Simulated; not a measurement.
# SnO2: substituted relatives, part 2 of 4

Aim: put other elements on the sites of SnO2 (Sn → C), relax each crystal within the symmetry of the start, and see how size, gap and stability follow.

DFT PBE, scalar-relativistic, plane waves, PAW.

## (4) Rough relaxation on the coarse mesh (CO2)

Contents of input.yaml:

```yaml
crystal:
  lattice:
    - [4.1101975289, 0.0, 0.0]
    - [0.0, 4.1101975289, 0.0]
    - [0.0, 0.0, 2.7571826276]
  atoms:
    - { symbol: C, position: [0.5, 0.5, 0.5] }
    - { symbol: C, position: [0.0, 0.0, 0.0] }
    - { symbol: O, position: [0.1934234767, 0.8065765233, 0.5] }
    - { symbol: O, position: [0.8065765233, 0.1934234767, 0.5] }
    - { symbol: O, position: [0.3065765233, 0.3065765233, 0.0] }
    - { symbol: O, position: [0.6934234767, 0.6934234767, 0.0] }
basis:
  ecutwfc: 420
kpoints:
  mp_grid: { grid: [6, 6, 8] }
hamiltonian:
  xc: pbe
scf:
  occupations: { method: gaussian, width: 0.1 }
output:
  forces: true
  stress: true
  eigenvalues: true
relax:
  adjacent_minimum: "off"
  f_tol: 0.05
  max_steps: 60
  cell: { stress_tol: 0.5 }
```

Started as:

```bash
$ dft run input.yaml --threads 1 --pin off --max-ram 2560MiB --backend cpu --events-out ev --progress --plain --runs-dir out
```

The program printed:

```text
Warning: RAYON_NUM_THREADS=1 ignored (pool sized by the plan → 1); use --threads N
Engine: dft, x86_64-unknown-linux-gnu
Pseudopotentials: kind: paw
Pseudopotential: C, paw, valence charge 4, recommended cutoff 420 eV (normal), C.paw
Pseudopotential: O, paw, valence charge 6, recommended cutoff 420 eV (normal), O.paw
Functional definition: PBE
  parameter kappa = 0.804
  parameter beta = 0.06672455060314922
  exchange = pbe_x(kappa = kappa, mu = beta*pi^2/3)
  correlation = pbe_c(beta = beta)
Crystal: 6 atoms, lattice volume = 46.579 Å³
Basis set: ecut = 420 eV, 913 PW (Γ), exchange–correlation on 60×60×40 points (8 copies of the dense FFT grid, shifted against one another)
Bands: 22, of which v1, the nominal top of the filled ones, is band 16 counted from 1 (15 counted from 0)
Symmetry: 16 space group operations
Space group: P42/mnm (ITA 136), of the structure as read, at distance tolerance 3.6e-5 Å
k-points: 50 of 288
Non-local potential: C, projectors of the file, l = 0: 2, l = 1: 2, l = 2: 1
Non-local potential: O, projectors of the file, l = 0: 2, l = 1: 2, l = 2: 1
PAW form: soft (Blöchl's): semilocal exchange-correlation on the pseudo side does not see the compensation charge
PAW one-centre angular grid: C, 110 points (default); XC on 64 Gauss nodes
PAW one-centre angular grid: O, 110 points (default); XC on 64 Gauss nodes
Initial density: superposition of atomic densities (neutral atoms: chi_scale 0, normalization atom), corrected by the library's trained network
Initial wavefunctions: pseudopotential atomic-orbital guess
Functional: x = pbe(κ = 0.804, μ = 0.2195149727645171), c = pbe(β = 0.06672455060314922)
SCF iter   1: F=—  HF=-2754.879811 eV  |F-HF|=—  |Δ(HF+E_count)|=         —  Δρ=1.17e-2  dr2=2.32e-2  ethr=1.77e-3  ⟨swp⟩=5.2  Hψ=4510  notcnv=0
preconditioner: auto → Kerker (q_TF=auto, 2.563 Å⁻¹)  [metal: Δε(μ)=0.083 eV  Ē_g=12.326 eV  σ=0.100 eV  W_gap=0.41  n_scr=10 (ndim 8)  ℏωp=30.8 eV  f_vac=0.000  D(μ)=0.82/eV (n_scr^D=4)]
SCF iter   2: F=—  HF=-2754.876304 eV  |F-HF|=—  |Δ(HF+E_count)|=   3.51e-3  Δρ=5.80e-3  dr2=5.65e-3  ethr=7.24e-5  ⟨swp⟩=1.0  Hψ=1500  notcnv=0
SCF iter   3: F=—  HF=-2754.875478 eV  |F-HF|=—  |Δ(HF+E_count)|=   8.26e-4  Δρ=4.28e-4  dr2=6.34e-5  ethr=1.77e-5  ⟨swp⟩=2.7  Hψ=1716  notcnv=0
SCF iter   4: F=—  HF=-2754.875442 eV  |F-HF|=—  |Δ(HF+E_count)|=   3.64e-5  Δρ=1.41e-4  dr2=1.03e-5  ethr=1.98e-7  ⟨swp⟩=2.6  Hψ=1761  notcnv=0
SCF iter   5: F=—  HF=-2754.875447 eV  |F-HF|=—  |Δ(HF+E_count)|=   5.19e-6  Δρ=3.48e-5  dr2=6.31e-7  ethr=3.23e-8  ⟨swp⟩=2.8  Hψ=1841  notcnv=0
SCF iter   6: F=-2754.875447 eV  HF=-2754.875447 eV  |F-HF|=1.06e-8  |Δ(HF+E_count)|=   4.88e-7  Δρ=6.44e-6  dr2=1.27e-8  ethr=3.13e-10  ⟨swp⟩=7.7  Hψ=4607  notcnv=0
SCF 1 converged in 6 iterations: F = -2754.875447 eV  dr2 = 1.27e-8
relax step   1: F+E_penalty+E_count = -2754.87544742 eV  Δ(F+E_penalty+E_count) = +0.000e0 eV  max|allowed force component| = 4.292e-1 eV/Å  Δτ_max = 0.0000 Å  P = -37.868 GPa  Ω = 46.579 Å³  (6 SCF iters, dr2 threshold 1.00e-7 eV, accepted)
Crystal: 6 atoms, lattice volume = 43.007 Å³
Basis set: ecut = 420 eV, 825 PW (Γ), exchange–correlation on 60×60×40 points (8 copies of the dense FFT grid, shifted against one another)
Initial density: handed on by an earlier stage of this run
Initial wavefunctions: those handed on with the density
iter 1 solved again at ethr=5.17e-4 eV; its pass at ethr=3.10e-3 eV (dr2=1.65e-1 eV) is discarded
SCF iter   1: F=—  HF=-2755.927977 eV  |F-HF|=—  |Δ(HF+E_count)|=         —  Δρ=2.33e-2  dr2=1.69e-1  ethr=5.17e-4  ⟨swp⟩=1.0  Hψ=7239  notcnv=0
preconditioner: auto → none  [insulator: Δε(μ)=0.184 eV  Ē_g=13.294 eV  σ=0.100 eV  W_gap=0.55  n_scr=10 (ndim 8)  ℏωp=32.0 eV  f_vac=0.000  D(μ)=0.26/eV (n_scr^D=0)  ε∞_Penn≈6.8]
SCF iter   2: F=—  HF=-2755.892833 eV  |F-HF|=—  |Δ(HF+E_count)|=   3.51e-2  Δρ=7.23e-3  dr2=1.47e-2  ethr=5.17e-4  ⟨swp⟩=2.2  Hψ=1922  notcnv=0
SCF iter   3: F=—  HF=-2755.891113 eV  |F-HF|=—  |Δ(HF+E_count)|=   1.72e-3  Δρ=1.32e-3  dr2=2.62e-4  ethr=4.59e-5  ⟨swp⟩=2.7  Hψ=1935  notcnv=0
SCF iter   4: F=—  HF=-2755.891237 eV  |F-HF|=—  |Δ(HF+E_count)|=   1.24e-4  Δρ=6.49e-5  dr2=9.19e-7  ethr=8.17e-7  ⟨swp⟩=2.1  Hψ=1886  notcnv=0
iter 5 did not close the SCF: its close was put off for the readings that it lacked (scf_convergence_deferred on its scf_iter line)
SCF iter   5: F=-2755.891237 eV  HF=-2755.891237 eV  |F-HF|=2.64e-8  |Δ(HF+E_count)|=   5.54e-7  Δρ=1.11e-5  dr2=1.59e-8  ethr=2.87e-9  ⟨swp⟩=2.8  Hψ=1881  notcnv=0
SCF iter   6: F=-2755.891237 eV  HF=-2755.891237 eV  |F-HF|=1.74e-10  |Δ(HF+E_count)|=   2.91e-8  Δρ=1.16e-6  dr2=2.75e-10  ethr=4.98e-11  ⟨swp⟩=1.1  Hψ=3209  notcnv=0
SCF 2 converged in 6 iterations: F = -2755.891237 eV  dr2 = 2.75e-10
relax step   2: F+E_penalty+E_count = -2755.89123726 eV  Δ(F+E_penalty+E_count) = -1.016e0 eV  max|allowed force component| = 1.072e0 eV/Å  Δτ_max = 0.0061 Å  P = -30.400 GPa  Ω = 43.007 Å³  energy of the carried Pulay correction = +3.173e-2 eV  (6 SCF iters, dr2 threshold 6.00e-7 eV, accepted)
Crystal: 6 atoms, lattice volume = 39.997 Å³
Basis set: ecut = 420 eV, 785 PW (Γ), exchange–correlation on 60×60×40 points (8 copies of the dense FFT grid, shifted against one another)
iter 1 solved again at ethr=5.32e-4 eV; its pass at ethr=3.10e-3 eV (dr2=1.70e-1 eV) is discarded
SCF iter   1: F=—  HF=-2756.968326 eV  |F-HF|=—  |Δ(HF+E_count)|=         —  Δρ=2.86e-2  dr2=1.74e-1  ethr=5.32e-4  ⟨swp⟩=1.0  Hψ=7389  notcnv=0
preconditioner: auto → Kerker (q_TF=auto, 2.629 Å⁻¹)  [metal: Δε(μ)=0.048 eV  Ē_g=14.417 eV  σ=0.100 eV  W_gap=0.27  n_scr=10 (ndim 8)  ℏωp=33.2 eV  f_vac=0.000  D(μ)=0.08/eV (n_scr^D=0)]
SCF iter   2: F=—  HF=-2756.931299 eV  |F-HF|=—  |Δ(HF+E_count)|=   3.70e-2  Δρ=1.11e-2  dr2=1.96e-2  ethr=5.32e-4  ⟨swp⟩=2.1  Hψ=1918  notcnv=0
preconditioner: auto → none  [insulator: Δε(μ)=0.176 eV  Ē_g=14.343 eV  σ=0.100 eV  W_gap=0.77  n_scr=10 (ndim 8)  ℏωp=33.2 eV  f_vac=0.000  D(μ)=0.06/eV (n_scr^D=0)  ε∞_Penn≈6.4]
SCF iter   3: F=—  HF=-2756.930439 eV  |F-HF|=—  |Δ(HF+E_count)|=   8.60e-4  Δρ=4.59e-3  dr2=2.57e-3  ethr=6.12e-5  ⟨swp⟩=2.2  Hψ=1886  notcnv=0
SCF iter   4: F=—  HF=-2756.931040 eV  |F-HF|=—  |Δ(HF+E_count)|=   6.01e-4  Δρ=4.71e-4  dr2=3.07e-5  ethr=8.04e-6  ⟨swp⟩=2.0  Hψ=1743  notcnv=0
SCF iter   5: F=—  HF=-2756.931075 eV  |F-HF|=—  |Δ(HF+E_count)|=   3.49e-5  Δρ=4.54e-5  dr2=3.29e-7  ethr=9.58e-8  ⟨swp⟩=2.6  Hψ=1925  notcnv=0
SCF iter   6: F=-2756.931075 eV  HF=-2756.931075 eV  |F-HF|=1.46e-8  |Δ(HF+E_count)|=   4.67e-7  Δρ=8.80e-6  dr2=1.05e-8  ethr=1.03e-9  ⟨swp⟩=2.3  Hψ=3976  notcnv=0
SCF 3 converged in 6 iterations: F = -2756.931075 eV  dr2 = 1.05e-8
relax step   3: F+E_penalty+E_count = -2756.93107516 eV  Δ(F+E_penalty+E_count) = -1.040e0 eV  max|allowed force component| = 1.242e0 eV/Å  Δτ_max = 0.0363 Å  P = -16.882 GPa  Ω = 39.997 Å³  energy of the carried Pulay correction = +6.051e-2 eV  (6 SCF iters, dr2 threshold 6.00e-7 eV, accepted)
[... from here on, the SCF cycles and remarks between the steps are left out ...]
relax step   4: F+E_penalty+E_count = -2757.90443143 eV  Δ(F+E_penalty+E_count) = -9.734e-1 eV  max|allowed force component| = 8.243e-1 eV/Å  Δτ_max = 0.0544 Å  P = +4.181 GPa  Ω = 38.014 Å³  energy of the carried Pulay correction = +8.059e-2 eV  (6 SCF iters, dr2 threshold 6.00e-7 eV, accepted)
relax step   5: F+E_penalty+E_count = -2759.05040069 eV  Δ(F+E_penalty+E_count) = -1.146e0 eV  max|allowed force component| = 5.250e-1 eV/Å  Δτ_max = 0.0671 Å  P = +19.573 GPa  Ω = 38.937 Å³  energy of the carried Pulay correction = +7.112e-2 eV  (6 SCF iters, dr2 threshold 6.00e-7 eV, accepted)
relax step   6: F+E_penalty+E_count = -2759.73491570 eV  Δ(F+E_penalty+E_count) = -6.845e-1 eV  max|allowed force component| = 4.146e-2 eV/Å  Δτ_max = 0.0526 Å  P = +14.474 GPa  Ω = 42.119 Å³  energy of the carried Pulay correction = +4.001e-2 eV  (6 SCF iters, dr2 threshold 6.00e-7 eV, accepted)
relax step   7: F+E_penalty+E_count = -2760.02469215 eV  Δ(F+E_penalty+E_count) = -2.898e-1 eV  max|allowed force component| = 1.667e-1 eV/Å  Δτ_max = 0.0341 Å  P = +2.653 GPa  Ω = 45.921 Å³  energy of the carried Pulay correction = +5.663e-3 eV  (6 SCF iters, dr2 threshold 6.00e-7 eV, accepted)
relax step   8: F+E_penalty+E_count = -2760.03773984 eV  Δ(F+E_penalty+E_count) = -1.305e-2 eV  max|allowed force component| = 3.238e-3 eV/Å  Δτ_max = 0.0163 Å  P = -0.350 GPa  Ω = 47.396 Å³  energy of the carried Pulay correction = -6.917e-3 eV  (6 SCF iters, dr2 threshold 6.00e-7 eV, accepted)
relax step   9: F+E_penalty+E_count = -2760.39621007 eV  Δ(F+E_penalty+E_count) = -3.585e-1 eV  max|allowed force component| = 6.245e-3 eV/Å  Δτ_max = 0.0000 Å  P = +7.548 GPa  Ω = 47.396 Å³  stress off target by 1.14e1 GPa  SCF on the basis re-selected at this cell (its energy is not comparable with the rows above)  (7 SCF iters)
relax step  10: F+E_penalty+E_count = -2760.54080311 eV  Δ(F+E_penalty+E_count) = -1.446e-1 eV  max|allowed force component| = 4.188e-3 eV/Å  Δτ_max = 0.0253 Å  P = +4.520 GPa  Ω = 50.458 Å³  energy of the carried Pulay correction = -3.056e-2 eV  (6 SCF iters, dr2 threshold 6.00e-7 eV, accepted)
relax step  11: F+E_penalty+E_count = -2760.56656159 eV  Δ(F+E_penalty+E_count) = -2.576e-2 eV  max|allowed force component| = 3.910e-2 eV/Å  Δτ_max = 0.0313 Å  P = -0.148 GPa  Ω = 54.721 Å³  energy of the carried Pulay correction = -9.603e-2 eV  (6 SCF iters, dr2 threshold 6.00e-7 eV, accepted)
relax step  12: F+E_penalty+E_count = -2760.56503311 eV  Δ(F+E_penalty+E_count) = +1.528e-3 eV  max|allowed force component| = 2.902e-2 eV/Å  Δτ_max = 0.0011 Å  P = -0.045 GPa  Ω = 54.839 Å³  energy of the carried Pulay correction = -9.800e-2 eV  (4 SCF iters, dr2 threshold 6.00e-7 eV, accepted)
relax step  13: F+E_penalty+E_count = -2760.56549276 eV  Δ(F+E_penalty+E_count) = -4.597e-4 eV  max|allowed force component| = 7.654e-3 eV/Å  Δτ_max = 0.0006 Å  P = -0.046 GPa  Ω = 54.813 Å³  energy of the carried Pulay correction = -9.762e-2 eV  (3 SCF iters, dr2 threshold 6.00e-7 eV, accepted)
relax step  14: F+E_penalty+E_count = -2760.71031871 eV  Δ(F+E_penalty+E_count) = -1.448e-1 eV  max|allowed force component| = 1.029e-2 eV/Å  Δτ_max = 0.0000 Å  P = +1.992 GPa  Ω = 54.813 Å³  stress off target by 3.01e0 GPa  SCF on the basis re-selected at this cell (its energy is not comparable with the rows above)  (6 SCF iters)
relax step  15: F+E_penalty+E_count = -2760.72263249 eV  Δ(F+E_penalty+E_count) = -1.231e-2 eV  max|allowed force component| = 1.297e-2 eV/Å  Δτ_max = 0.0091 Å  P = +1.518 GPa  Ω = 56.115 Å³  energy of the carried Pulay correction = -9.569e-3 eV  (5 SCF iters, dr2 threshold 6.00e-7 eV, accepted)
relax step  16: F+E_penalty+E_count = -2760.71443913 eV  Δ(F+E_penalty+E_count) = +8.193e-3 eV  max|allowed force component| = 4.613e-2 eV/Å  Δτ_max = 0.0215 Å  P = +0.490 GPa  Ω = 59.280 Å³  energy of the carried Pulay correction = -4.022e-2 eV  (6 SCF iters, dr2 threshold 6.00e-7 eV, accepted)
relax step  17: F+E_penalty+E_count = -2760.70781707 eV  Δ(F+E_penalty+E_count) = +6.622e-3 eV  max|allowed force component| = 1.403e-1 eV/Å  Δτ_max = 0.0007 Å  P = -0.834 GPa  Ω = 59.762 Å³  energy of the carried Pulay correction = -4.589e-2 eV  (5 SCF iters, dr2 threshold 6.00e-7 eV, rejected (line search))
relax step  18: F+E_penalty+E_count = -2760.71208297 eV  Δ(F+E_penalty+E_count) = +2.356e-3 eV  max|allowed force component| = 3.050e-4 eV/Å  Δτ_max = 0.0004 Å  P = +0.040 GPa  Ω = 59.512 Å³  energy of the carried Pulay correction = -4.291e-2 eV  (6 SCF iters, accepted)
relax step  19: F+E_penalty+E_count = -2760.76534267 eV  Δ(F+E_penalty+E_count) = -5.326e-2 eV  max|allowed force component| = 2.264e-3 eV/Å  Δτ_max = 0.0000 Å  P = +0.489 GPa  Ω = 59.512 Å³  stress off target by 8.66e-1 GPa  SCF on the basis re-selected at this cell (its energy is not comparable with the rows above)  (6 SCF iters)
relax step  20: F+E_penalty+E_count = -2760.76003937 eV  Δ(F+E_penalty+E_count) = +5.303e-3 eV  max|allowed force component| = 6.318e-3 eV/Å  Δτ_max = 0.0097 Å  P = +0.186 GPa  Ω = 61.064 Å³  energy of the carried Pulay correction = -1.090e-2 eV  (5 SCF iters, dr2 threshold 6.00e-7 eV, accepted)
iter 1 solved again at ethr=9.22e-8 eV; its pass at ethr=3.10e-3 eV (dr2=2.95e-5 eV) is discarded
SCF iter   1: F=—  HF=-2760.771769 eV  |F-HF|=—  |Δ(HF+E_count)|=         —  Δρ=3.39e-4  dr2=9.24e-6  ethr=9.22e-8  ⟨swp⟩=3.2  Hψ=7999  notcnv=0
preconditioner: auto → none  [insulator: Δε(μ)=0.476 eV  Ē_g=15.813 eV  σ=0.100 eV  W_gap=1.00  n_scr=12 (ndim 8)  ℏωp=26.9 eV  f_vac=0.147  D(μ)=0.01/eV (n_scr^D=0)  ε∞_Penn≈3.9]
SCF iter   2: F=—  HF=-2760.772048 eV  |F-HF|=—  |Δ(HF+E_count)|=   2.79e-4  Δρ=1.61e-4  dr2=2.89e-6  ethr=2.89e-8  ⟨swp⟩=2.6  Hψ=1816  notcnv=0
SCF iter   3: F=—  HF=-2760.772113 eV  |F-HF|=—  |Δ(HF+E_count)|=   6.53e-5  Δρ=8.28e-5  dr2=2.07e-6  ethr=9.03e-9  ⟨swp⟩=2.0  Hψ=1690  notcnv=0
SCF iter   4: F=—  HF=-2760.772122 eV  |F-HF|=—  |Δ(HF+E_count)|=   8.54e-6  Δρ=1.59e-5  dr2=4.02e-8  ethr=6.47e-9  ⟨swp⟩=3.0  Hψ=2131  notcnv=0
SCF iter   5: F=-2760.772122 eV  HF=-2760.772122 eV  |F-HF|=7.74e-9  |Δ(HF+E_count)|=   5.71e-7  Δρ=2.58e-6  dr2=9.80e-10  ethr=1.87e-11  ⟨swp⟩=2.9  Hψ=4380  notcnv=0
SCF 21 converged in 5 iterations: F = -2760.772122 eV  dr2 = 9.80e-10
relax step  21: F+E_penalty+E_count = -2760.77212222 eV  Δ(F+E_penalty+E_count) = -1.208e-2 eV  max|allowed force component| = 5.892e-3 eV/Å  Δτ_max = 0.0000 Å  P = +0.280 GPa  Ω = 61.064 Å³  stress off target by 4.75e-1 GPa  SCF on the basis re-selected at this cell (its energy is not comparable with the rows above)  (5 SCF iters)
basis re-selected at this cell: Δ(F+E_penalty+E_count) = -1.208e-2 eV, ΔP = +0.094 GPa vs the last step (what re-selecting the basis moved, of the pressure what is left beyond the Pulay correction that the steps carried, after the strain that the cell walked since its last selection, with what the two solves' SCF thresholds leave and, on support functions, any second-order correction that the steps lacked; it is no measure of the basis error at this ecutwfc). This SCF's stress stands 4.75e-1 GPa from its target on what of the cell is left free (relax.cell.stress_tol is 5.00e-1 GPa) and its largest allowed force component is 5.89e-3 eV/Å (relax.f_tol is 5.00e-2 eV/Å): within both
SCF converged after 5 iterations
Free energy (F): -2760.772122 eV
Harris-Foulkes:  -2760.772122 eV  (|F-HF|=7.74e-9)
Internal energy: -2760.772084 eV  (E = F + TS)
E sigma→0 (E₀):  -2760.772103 eV
Entropy (-TS):   -0.000039 eV (-0.006 meV/atom)
Fermi energy:    3.292352 eV
--- Per-component energies (eV) ---
  E_band       = -185.247787
  E_kinetic    = 870.799992
  E_local      = -2223.048077  (includes V_loc(G=0)·N_el)
  E_nonlocal   = 244.101561
  E_hartree    = 781.954264
  E_xc         = -385.267357
  E_vxc        = -487.987631  (∫ρ·V_xc dr)
  E_paw        = -828.035616  (= ΣΔE_a)
  E_vpaw       = -153.031749  (= ΣTr[D̂ρ^β])
  E_aug_tail   = 0.009619  (compensation charges beyond the density's cutoff)
  E_ewald      = -1221.286470
  E_smearing   = -0.000039  (= −TS)
  E_closure    = -0.000000  (closes the sum)
  Σ components = -2760.772122   (vs F -2760.772122, Δ=0.00e0)
--- Forces (eV/Å), atoms counted from 1 ---
  atom   1  C      0.00000000    -0.00000000     0.00000000
  atom   2  C      0.00000000     0.00000000     0.00000000
  atom   3  O      0.00589240    -0.00589240     0.00000000
  atom   4  O     -0.00589240     0.00589240     0.00000000
  atom   5  O     -0.00589240    -0.00589240     0.00000000
  atom   6  O      0.00589240     0.00589240     0.00000000
  max |Σ_I F_I| component: 6.94e-18 eV/Å
--- Stress (GPa, compression-positive) ---
        0.474691       0.000000       0.000000
        0.000000       0.474691       0.000000
        0.000000       0.000000      -0.109447
  P = ⅓ Tr σ = 0.2800 GPa (2.800 kbar)
--- Band table (eV; the first three rows and the last of 50) ---
  k-point 0: bands = ["-21.0619", "-20.7919", "-16.7979", "-16.7979", "-4.8956", "-4.4480", "-4.1376", "-4.1376", "-1.4841", "-1.4059", "-0.3011", "0.3432", "0.3432", "1.1383", "3.0370", "3.0370", "7.8357", "8.1541", "8.1541", "10.3882", "13.3713", "13.6242"]
  k-point 1: bands = ["-20.7515", "-20.4900", "-16.4528", "-16.4528", "-4.7275", "-4.2502", "-3.7403", "-3.7403", "-3.0355", "-3.0312", "-0.0337", "0.1176", "0.1176", "1.3188", "1.8314", "1.8314", "7.8796", "7.8796", "8.7950", "10.9907", "12.7843", "14.5687"]
  k-point 2: bands = ["-19.8727", "-19.6405", "-15.4636", "-15.4636", "-6.3539", "-6.1897", "-3.9582", "-3.7248", "-2.6698", "-2.6698", "-2.3652", "-2.3652", "0.6828", "1.7645", "1.7713", "1.7713", "6.8618", "6.8618", "10.0027", "10.3221", "11.9708", "15.3678"]
  k-point 49: bands = ["-17.9178", "-17.9178", "-13.1903", "-13.1903", "-10.3820", "-10.3820", "-6.9741", "-6.9741", "-2.8975", "-2.8975", "0.6433", "0.6433", "2.1957", "2.1957", "2.2508", "2.2508", "4.0304", "4.0304", "8.5004", "8.5004", "15.2171", "15.2171"]
--- Relaxed structure (17 steps of the walk, 16 accepted, 4 SCFs on fresh bases) ---
  F+E_penalty+E_count = -2760.77212222 eV   max|allowed force component| = 5.892e-3 eV/Å   (the final SCF, on the basis selected at the relaxed cell)
  cell:  # Å, volume = 61.0644 Å³
    - [5.332863036169128, -1.20832815348918e-33, 0.0]
    - [9.917572468894124e-34, 5.332863036169128, 0.0]
    - [0.0, 0.0, 2.147173489109687]
  atoms:
    - { symbol: C, position: [0.49999999999999994, 0.49999999999999994, 0.49999999999999994] }
    - { symbol: C, position: [3.1434197013503084e-19, 3.4951309966062677e-19, 0.0] }
    - { symbol: O, position: [0.1327762290542278, 0.867223770945772, 0.49999999999999994] }
    - { symbol: O, position: [0.867223770945772, 0.13277622905422784, 0.49999999999999994] }
    - { symbol: O, position: [0.3672237709457722, 0.3672237709457722, 0.0] }
    - { symbol: O, position: [0.6327762290542277, 0.6327762290542277, 0.0] }
```

Wall time 75 s (1 thread of Intel Xeon at 2.70GHz, shared host); peak memory 0.38 GiB.

Relaxation path:

| step | E - E(step 1) (eV/cell) | largest force component (eV/Å) | pressure (GPa) | volume (Å³) |
| --- | --- | --- | --- | --- |
| 1 | 0.0000 | 0.4292 | -37.87 | 46.58 |
| 2 | -1.0158 | 1.0724 | -30.40 | 43.01 |
| 3 | -2.0556 | 1.2415 | -16.88 | 40.00 |
| 4 | -3.0290 | 0.8243 | 4.18 | 38.01 |
| 5 | -4.1750 | 0.5250 | 19.57 | 38.94 |
| 6 | -4.8595 | 0.0415 | 14.47 | 42.12 |
| 7 | -5.1492 | 0.1667 | 2.65 | 45.92 |
| 8 | -5.1623 | 0.0032 | -0.35 | 47.40 |
| 9 | -5.5208 | 0.0062 | 7.55 | 47.40 |
| 10 | -5.6654 | 0.0042 | 4.52 | 50.46 |
| 11 | -5.6911 | 0.0391 | -0.15 | 54.72 |
| 12 | -5.6896 | 0.0290 | -0.05 | 54.84 |
| 13 | -5.6900 | 0.0077 | -0.05 | 54.81 |
| 14 | -5.8349 | 0.0103 | 1.99 | 54.81 |
| 15 | -5.8472 | 0.0130 | 1.52 | 56.12 |
| 16 | -5.8390 | 0.0461 | 0.49 | 59.28 |
| 17 | -5.8324 | 0.1403 | -0.83 | 59.76 |
| 18 | -5.8366 | 0.0003 | 0.04 | 59.51 |
| 19 | -5.8899 | 0.0023 | 0.49 | 59.51 |
| 20 | -5.8846 | 0.0063 | 0.19 | 61.06 |
| 21 | -5.8967 | 0.0059 | 0.28 | 61.06 |

Step 1 is the start. Steps 9, 14, 19, 21 each repeat the geometry before them on a plane-wave basis chosen anew, so the energy can jump there without any move. Step 17 was tried and not accepted. The walk judges its steps with a correction for the finite basis (Pulay term) that this column leaves out, so accepted steps can climb here and lower ones be refused.

|  | before | after | change |
| --- | --- | --- | --- |
| a (Å) | 4.110 | 5.333 | +29.7 % |
| b (Å) | 4.110 | 5.333 | +29.7 % |
| c (Å) | 2.757 | 2.147 | -22.1 % |
| volume (Å³/atom) | 7.76 | 10.18 | +31.1 % |
| shortest distance (Å) | 1.779 | 1.468 | -17.5 % |
| space group (0.01 Å) | P4_2/mnm | P4_2/mnm | same |

The end holds layers, chains or molecules that no bond joins, and this functional has no dispersion term, so the space between them comes out too large.

Forces and stress were held to the start's 16 operations: a distortion of lower symmetry was not tested.

(Continued in part 3 of 4.)
